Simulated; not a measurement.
**Al2O3: altered inputs and their outcomes**

This session on Al2O3 sets out to alter the input in ways that users do by mistake, and trace each outcome to its cause.

Program: an electronic-structure code. Level of theory: DFT LDA, scalar-relativistic, plane waves, PAW. These are calculated values, not measurements.

1 further run of the same task is left out (set aside as unsound or not needed). Runs told in other sessions of the task aren't counted.

## 1. The starting structure

Symmetry: R3m, No. 160, trigonal system. Conventional cell: a = 3.002 Å, b = 3.002 Å, c = 17.300 Å, α = 90.00°, β = 90.00°, γ = 120.00°. Al (site symmetry 3m) has 6 O at 1.96 to 1.98 Å in its first shell of neighbours. Around Al (site symmetry 3m) lie 5 O at 1.73 to 1.96 Å. O (site symmetry 3m) is surrounded by 3 Al at 1.73 Å. O (site symmetry 3m) is surrounded by 4 Al at 1.92 to 1.98 Å. O (site symmetry 3m) has 4 Al at 1.96 Å in its first shell of neighbours.

Structure file:

```
CELL_PARAMETERS angstrom
1.50084 0.86651 5.76671
-1.50084 0.86651 5.76671
0.00000 -1.73302 5.76671
ATOMIC_POSITIONS crystal
Al 0.80706 0.80706 0.80706
Al 0.30674 0.30674 0.30674
O 0.97183 0.97183 0.97183
O 0.41788 0.41788 0.41788
O 0.19349 0.19349 0.19349
```

The structure comes from the Materials Project (structure only); it is used as listed.

## 2. The base input

input.yaml reads:

```yaml
crystal:
  lattice:
    - [1.500843248, 0.8665122532, 5.76671378]
    - [-1.500843248, 0.8665122532, 5.76671378]
    - [0.0, -1.7330245065, 5.76671378]
  atoms:
    - { symbol: Al, position: [0.80706128, 0.80706128, 0.80706128] }
    - { symbol: Al, position: [0.30673961, 0.30673961, 0.30673961] }
    - { symbol: O, position: [0.97182741, 0.97182741, 0.97182741] }
    - { symbol: O, position: [0.41787587, 0.41787587, 0.41787587] }
    - { symbol: O, position: [0.19349481, 0.19349481, 0.19349481] }
basis:
  ecutwfc: 420
kpoints:
  mp_grid: { grid: [12, 12, 12] }
hamiltonian:
  xc: lda
scf:
  occupations: { method: gaussian, width: 0.02 }
output:
  forces: true
  stress: true
  eigenvalues: true
  populations: true
  write_density: true
  write_potential: true
  elf: true
  volumetric_format: npy
```

Its results, from an earlier run: -539.8681 eV/atom at zero smearing, pressure -3.91 GPa, largest force 0.019 eV/Å, gap on the mesh 4.22 eV, in 6 SCF cycles and 23 s.

The trials below also drop the population analysis, and some take a cap on SCF cycles, a coarser mesh or a wider smearing so that they end quickly.

## 3. Trial 1: an altered input

input.yaml reads:

```yaml
crystal:
  lattice:
    - [1.500843248, 0.8665122532, 5.76671378]
    - [-1.500843248, 0.8665122532, 5.76671378]
    - [0.0, -1.7330245065, 5.76671378]
  atoms:
    - { symbol: Al, position: [0.8148179958, 0.8293664092, 0.808082168] }
    - { symbol: Al, position: [0.3134694777, 0.2734290809, 0.3179462095] }
    - { symbol: O, position: [0.9893619534, 0.9172359114, 0.9902907656] }
    - { symbol: O, position: [0.4485264718, 0.3908686725, 0.4424316441] }
    - { symbol: O, position: [0.2448715624, 0.135162278, 0.2209889597] }
basis:
  ecutwfc: 420
kpoints:
  mp_grid: { grid: [6, 6, 6] }
hamiltonian:
  xc: lda
scf:
  occupations: { method: gaussian, width: 0.02 }
output:
  forces: true
  stress: true
  eigenvalues: true
relax:
  adjacent_minimum: "off"
  f_tol: 0.005
  max_steps: 3
  cell: { stress_tol: 0.05 }
```

The run is started by

```bash
> dft run input.yaml --threads 1 --pin off --max-ram 2560MiB --backend cpu --events-out ev --progress --plain --runs-dir out
```

Standard output:

```text
Warning: RAYON_NUM_THREADS=1 ignored (pool sized by the plan → 1); use --threads N
basis.fft_grid_basis auto: the FFT boxes are laid along the combinations [[1, 0, -1], [0, 1, -1], [0, 0, 1]] of the cell's own vectors, 3.002, 3.002 and 6.021 Å long. The dense box has 24×24×45 points. Along the cell's own vectors, as sized, it would have 45×45×45, 3.52 times as many. basis.fft_grid_basis: typed keeps the cell's own vectors: state it where this run's energies or levels are differenced outside the engine with another run's, or held beside a run that keeps those vectors.
Engine: dft, aarch64-unknown-linux-gnu
Pseudopotentials: kind: paw
Pseudopotential: Al, paw, valence charge 3, recommended cutoff 420 eV (normal), Al.paw
Pseudopotential: O, paw, valence charge 6, recommended cutoff 420 eV (normal), O.paw
Functional definition: SPW92
  exchange = slater_x
  correlation = pw_c
Crystal: 5 atoms, lattice volume = 44.998 Å³
Basis set: ecut = 420 eV, 841 PW (Γ), FFT grids on a1−a3, a2−a3, a3
Bands: 17, of which v1, the nominal top of the filled ones, is band 12 counted from 1 (11 counted from 0)
Symmetry: 1 space group operations
Space group: P1 (ITA 1), of the structure as read, at distance tolerance 3.6e-5 Å
k-points: 112 of 216 (time reversal used)
Non-local potential: Al, projectors of the file, l = 0: 2, l = 1: 2, l = 2: 1
Non-local potential: O, projectors of the file, l = 0: 2, l = 1: 2, l = 2: 1
PAW form: soft (Blöchl's): semilocal exchange-correlation on the pseudo side does not see the compensation charge
PAW frozen core: Al, regenerated for the run's functional, and the local potential with it (the file was generated under x = pbe(κ = 0.804, μ = 0.2195149727645171), c = pbe(β = 0.06672455060314922))
PAW frozen core: O, regenerated for the run's functional, and the local potential with it (the file was generated under x = pbe(κ = 0.804, μ = 0.2195149727645171), c = pbe(β = 0.06672455060314922))
PAW one-centre angular grid: Al, 110 points (default); XC on 64 Gauss nodes
PAW one-centre angular grid: O, 110 points (default); XC on 64 Gauss nodes
Initial density: superposition of atomic densities (neutral atoms: chi_scale 0, normalization atom), corrected by the library's trained network
Initial wavefunctions: pseudopotential atomic-orbital guess
Functional: x = slater, c = lda
SCF iter   1: F=—  HF=-2698.671615 eV  |F-HF|=—  |Δ(HF+E_count)|=         —  Δρ=1.52e-2  dr2=9.44e-2  ethr=1.77e-3  ⟨swp⟩=6.3  Hψ=11430  notcnv=0
preconditioner: auto → none  [insulator: Δε(μ)=4.090 eV  Ē_g=16.302 eV  σ=0.020 eV  W_gap=1.00  n_scr=10 (ndim 8)  ℏωp=27.1 eV  f_vac=0.000  D(μ)=0.00/eV (n_scr^D=0)  ε∞_Penn≈3.8]
SCF iter   2: F=—  HF=-2698.643809 eV  |F-HF|=—  |Δ(HF+E_count)|=   2.78e-2  Δρ=3.05e-3  dr2=3.03e-3  ethr=3.93e-4  ⟨swp⟩=2.9  Hψ=4390  notcnv=0  defer=112
SCF iter   3: F=—  HF=-2698.642839 eV  |F-HF|=—  |Δ(HF+E_count)|=   9.70e-4  Δρ=1.14e-3  dr2=2.96e-4  ethr=1.26e-5  ⟨swp⟩=3.0  Hψ=3163  notcnv=0  defer=112
SCF iter   4: F=—  HF=-2698.642731 eV  |F-HF|=—  |Δ(HF+E_count)|=   1.08e-4  Δρ=1.21e-4  dr2=6.69e-6  ethr=1.23e-6  ⟨swp⟩=2.0  Hψ=2882  notcnv=0  defer=112
SCF iter   5: F=—  HF=-2698.642729 eV  |F-HF|=—  |Δ(HF+E_count)|=   1.96e-6  Δρ=3.12e-5  dr2=2.17e-7  ethr=2.79e-8  ⟨swp⟩=2.0  Hψ=2805  notcnv=0  defer=112
SCF iter   6: F=-2698.642729 eV  HF=-2698.642729 eV  |F-HF|=2.73e-9  |Δ(HF+E_count)|=   5.04e-8  Δρ=6.91e-6  dr2=8.59e-9  ethr=4.17e-10  ⟨swp⟩=8.4  Hψ=9680  notcnv=0
SCF 1 converged in 6 iterations: F = -2698.642729 eV  dr2 = 8.59e-9
relax step   1: F+E_penalty+E_count = -2698.64272908 eV  Δ(F+E_penalty+E_count) = +0.000e0 eV  max|allowed force component| = 2.638e0 eV/Å  Δτ_max = 0.0000 Å  P = +4.133 GPa  Ω = 44.998 Å³  (6 SCF iters, dr2 threshold 1.00e-7 eV, accepted)
Crystal: 5 atoms, lattice volume = 44.250 Å³
Basis set: ecut = 420 eV, 825 PW (Γ), FFT grids on a1−a3, a2−a3, a3
Initial density: handed on by an earlier stage of this run
Initial wavefunctions: those handed on with the density
iter 1 solved again at ethr=4.79e-4 eV; its pass at ethr=3.10e-3 eV (dr2=1.15e-1 eV) is discarded
SCF iter   1: F=—  HF=-2699.159367 eV  |F-HF|=—  |Δ(HF+E_count)|=         —  Δρ=1.70e-2  dr2=1.17e-1  ethr=4.79e-4  ⟨swp⟩=1.0  Hψ=12063  notcnv=0
preconditioner: auto → none  [insulator: Δε(μ)=4.344 eV  Ē_g=16.625 eV  σ=0.020 eV  W_gap=1.00  n_scr=10 (ndim 8)  ℏωp=27.3 eV  f_vac=0.000  D(μ)=0.00/eV (n_scr^D=0)  ε∞_Penn≈3.7]
SCF iter   2: F=—  HF=-2699.121002 eV  |F-HF|=—  |Δ(HF+E_count)|=   3.84e-2  Δρ=5.42e-3  dr2=7.17e-3  ethr=4.79e-4  ⟨swp⟩=2.2  Hψ=3264  notcnv=0
SCF iter   3: F=—  HF=-2699.119190 eV  |F-HF|=—  |Δ(HF+E_count)|=   1.81e-3  Δρ=1.63e-3  dr2=3.94e-4  ethr=2.99e-5  ⟨swp⟩=3.0  Hψ=3724  notcnv=0  defer=36
SCF iter   4: F=—  HF=-2699.119162 eV  |F-HF|=—  |Δ(HF+E_count)|=   2.76e-5  Δρ=1.92e-4  dr2=9.88e-6  ethr=1.64e-6  ⟨swp⟩=2.2  Hψ=2882  notcnv=0  defer=36
SCF iter   5: F=—  HF=-2699.119160 eV  |F-HF|=—  |Δ(HF+E_count)|=   2.41e-6  Δρ=4.72e-5  dr2=5.62e-7  ethr=4.12e-8  ⟨swp⟩=2.0  Hψ=2985  notcnv=0  defer=36
SCF iter   6: F=-2699.119160 eV  HF=-2699.119160 eV  |F-HF|=7.12e-9  |Δ(HF+E_count)|=   1.54e-7  Δρ=9.30e-6  dr2=1.68e-8  ethr=2.08e-9  ⟨swp⟩=6.0  Hψ=8604  notcnv=0
SCF 2 converged in 6 iterations: F = -2699.119160 eV  dr2 = 1.68e-8
relax step   2: F+E_penalty+E_count = -2699.11915954 eV  Δ(F+E_penalty+E_count) = -4.764e-1 eV  max|allowed force component| = 1.710e0 eV/Å  Δτ_max = 0.1228 Å  P = +2.808 GPa  Ω = 44.250 Å³  energy of the carried Pulay correction = +5.109e-3 eV  (6 SCF iters, dr2 threshold 5.00e-7 eV, accepted)
Crystal: 5 atoms, lattice volume = 44.007 Å³
Basis set: ecut = 420 eV, 823 PW (Γ), FFT grids on a1−a3, a2−a3, a3
iter 1 solved again at ethr=4.29e-4 eV; its pass at ethr=3.10e-3 eV (dr2=1.03e-1 eV) is discarded
SCF iter   1: F=—  HF=-2699.379561 eV  |F-HF|=—  |Δ(HF+E_count)|=         —  Δρ=1.70e-2  dr2=1.04e-1  ethr=4.29e-4  ⟨swp⟩=1.0  Hψ=12174  notcnv=0
preconditioner: auto → none  [insulator: Δε(μ)=4.420 eV  Ē_g=16.785 eV  σ=0.020 eV  W_gap=1.00  n_scr=6 (ndim 8)  ℏωp=27.4 eV  f_vac=0.000  D(μ)=0.00/eV (n_scr^D=0)  ε∞_Penn≈3.7]
SCF iter   2: F=—  HF=-2699.342962 eV  |F-HF|=—  |Δ(HF+E_count)|=   3.66e-2  Δρ=5.44e-3  dr2=8.04e-3  ethr=4.29e-4  ⟨swp⟩=2.9  Hψ=3517  notcnv=0
SCF iter   3: F=—  HF=-2699.340538 eV  |F-HF|=—  |Δ(HF+E_count)|=   2.42e-3  Δρ=1.41e-3  dr2=3.69e-4  ethr=3.35e-5  ⟨swp⟩=3.0  Hψ=3579  notcnv=0
SCF iter   4: F=—  HF=-2699.340494 eV  |F-HF|=—  |Δ(HF+E_count)|=   4.32e-5  Δρ=2.70e-4  dr2=1.75e-5  ethr=1.54e-6  ⟨swp⟩=2.4  Hψ=3256  notcnv=0
SCF iter   5: F=—  HF=-2699.340491 eV  |F-HF|=—  |Δ(HF+E_count)|=   3.29e-6  Δρ=4.87e-5  dr2=5.37e-7  ethr=7.30e-8  ⟨swp⟩=2.0  Hψ=2911  notcnv=0
SCF iter   6: F=—  HF=-2699.340491 eV  |F-HF|=—  |Δ(HF+E_count)|=   5.27e-7  Δρ=1.25e-5  dr2=3.37e-8  ethr=2.24e-9  ⟨swp⟩=2.0  Hψ=2905  notcnv=0
SCF iter   7: F=—  HF=-2699.340491 eV  |F-HF|=—  |Δ(HF+E_count)|=   7.51e-9  Δρ=2.39e-6  dr2=1.23e-9  ethr=1.40e-10  ⟨swp⟩=2.0  Hψ=2901  notcnv=0
SCF iter   8: F=-2699.340491 eV  HF=-2699.340491 eV  |F-HF|=3.18e-12  |Δ(HF+E_count)|=  1.46e-10  Δρ=4.54e-7  dr2=2.64e-11  ethr=1.00e-12  ⟨swp⟩=3.0  Hψ=7796  notcnv=0
SCF 3 converged in 8 iterations: F = -2699.340491 eV  dr2 = 2.64e-11
relax step   3: F+E_penalty+E_count = -2699.34049063 eV  Δ(F+E_penalty+E_count) = -2.213e-1 eV  max|allowed force component| = 3.392e-1 eV/Å  Δτ_max = 0.1249 Å  P = +1.835 GPa  Ω = 44.007 Å³  energy of the carried Pulay correction = +6.784e-3 eV  (8 SCF iters, accepted)
Step failed. What follows is not a result of the run: it is the report of the last solve that finished, which converged after 8 SCF iterations.
Free energy (F): -2699.340491 eV
Harris-Foulkes:  -2699.340491 eV  (|F-HF|=3.18e-12)
Internal energy: -2699.340491 eV  (E = F + TS)
E sigma→0 (E₀):  -2699.340491 eV
Fermi energy:    10.001678 eV
--- Per-component energies (eV) ---
  E_band       = 17.460166
  E_kinetic    = 588.444235
  E_local      = -1022.888412  (includes V_loc(G=0)·N_el)
  E_nonlocal   = 170.416809
  E_hartree    = 374.206939
  E_xc         = -301.708397
  E_vxc        = -345.510819  (∫ρ·V_xc dr)
  E_paw        = -1330.725443  (= ΣΔE_a)
  E_vpaw       = -121.423119  (= ΣTr[D̂ρ^β])
  E_aug_tail   = 0.007645  (compensation charges beyond the density's cutoff)
  E_ewald      = -1177.496064
  E_core_change = 0.402198  (= ΣΔE_core)
  E_smearing   = -0.000000  (= −TS)
  E_closure    = -0.000000  (closes the sum)
  Σ components = -2699.340491   (vs F -2699.340491, Δ=0.00e0)
--- Forces (eV/Å), atoms counted from 1 ---
  atom   1  Al    -0.03810996     0.00515596     0.27537026
  atom   2  Al     0.03079105     0.00325918    -0.05881752
  atom   3  O     -0.05911639     0.01326665     0.21822996
  atom   4  O      0.07721380    -0.04637926    -0.33915042
  atom   5  O     -0.01077808     0.02469762    -0.09562249
  max |Σ_I F_I| component: 9.80e-6 eV/Å
--- Stress (GPa, compression-positive) ---
        3.462547      -0.905690       0.278010
       -0.905690       2.236323      -0.046107
        0.278010      -0.046107      -3.524160
  P = ⅓ Tr σ = 0.7249 GPa (7.249 kbar)
--- Band table (eV; the first three rows and the last of 112) ---
  k-point 0: bands = ["-12.0345", "-10.1901", "-8.9266", "2.6576", "3.1264", "3.6981", "3.7628", "5.8512", "5.8919", "6.7706", "6.8060", "7.7785", "12.2249", "15.5438", "15.6486", "20.1812", "20.3848"]
  k-point 1: bands = ["-11.7395", "-10.0157", "-8.8050", "1.9373", "2.8728", "3.5930", "3.7429", "5.2354", "5.5835", "6.0577", "6.7924", "7.4232", "13.4846", "16.0576", "16.5320", "19.3702", "19.9877"]
  k-point 2: bands = ["-11.0446", "-9.5952", "-8.6565", "0.6810", "2.1848", "3.0798", "3.3040", "4.4408", "5.0912", "5.8221", "6.6971", "6.8442", "14.6101", "16.0974", "17.4160", "19.2829", "19.8408"]
  k-point 111: bands = ["-11.7834", "-10.8346", "-8.4482", "1.4787", "3.6855", "3.7507", "5.6091", "5.9174", "5.9344", "5.9572", "6.7151", "6.7525", "13.5997", "14.4444", "15.4437", "20.1012", "20.2799"]
End of that report.
Error: variable-cell relaxation did not converge after 3 steps: max|allowed force component| = 3.39e-1 eV/Å (threshold 5.0e-3), largest principal stress residual = 5.06e0 GPa on the free part of the cell (threshold 5.0e-2). Raise `relax.max_steps` over both its present limit and 3, loosen the thresholds, or start from a cell closer to the target (`relax.cell.p_target` or `relax.cell.sigma_target`). Where this run's directory can be resumed (`checkpoint.write`), a resume goes on for up to `relax.max_steps` more
```

It took 34 s on 1 thread of Arm Neoverse V1, shared host; peak memory 0.36 GiB.

Cause: The run did not converge. The fault is a relaxation cut at too few steps. Forces or stress still stood over their tolerances at the last step allowed. Remedy: more steps.

(Continued in part 2 of 3.)
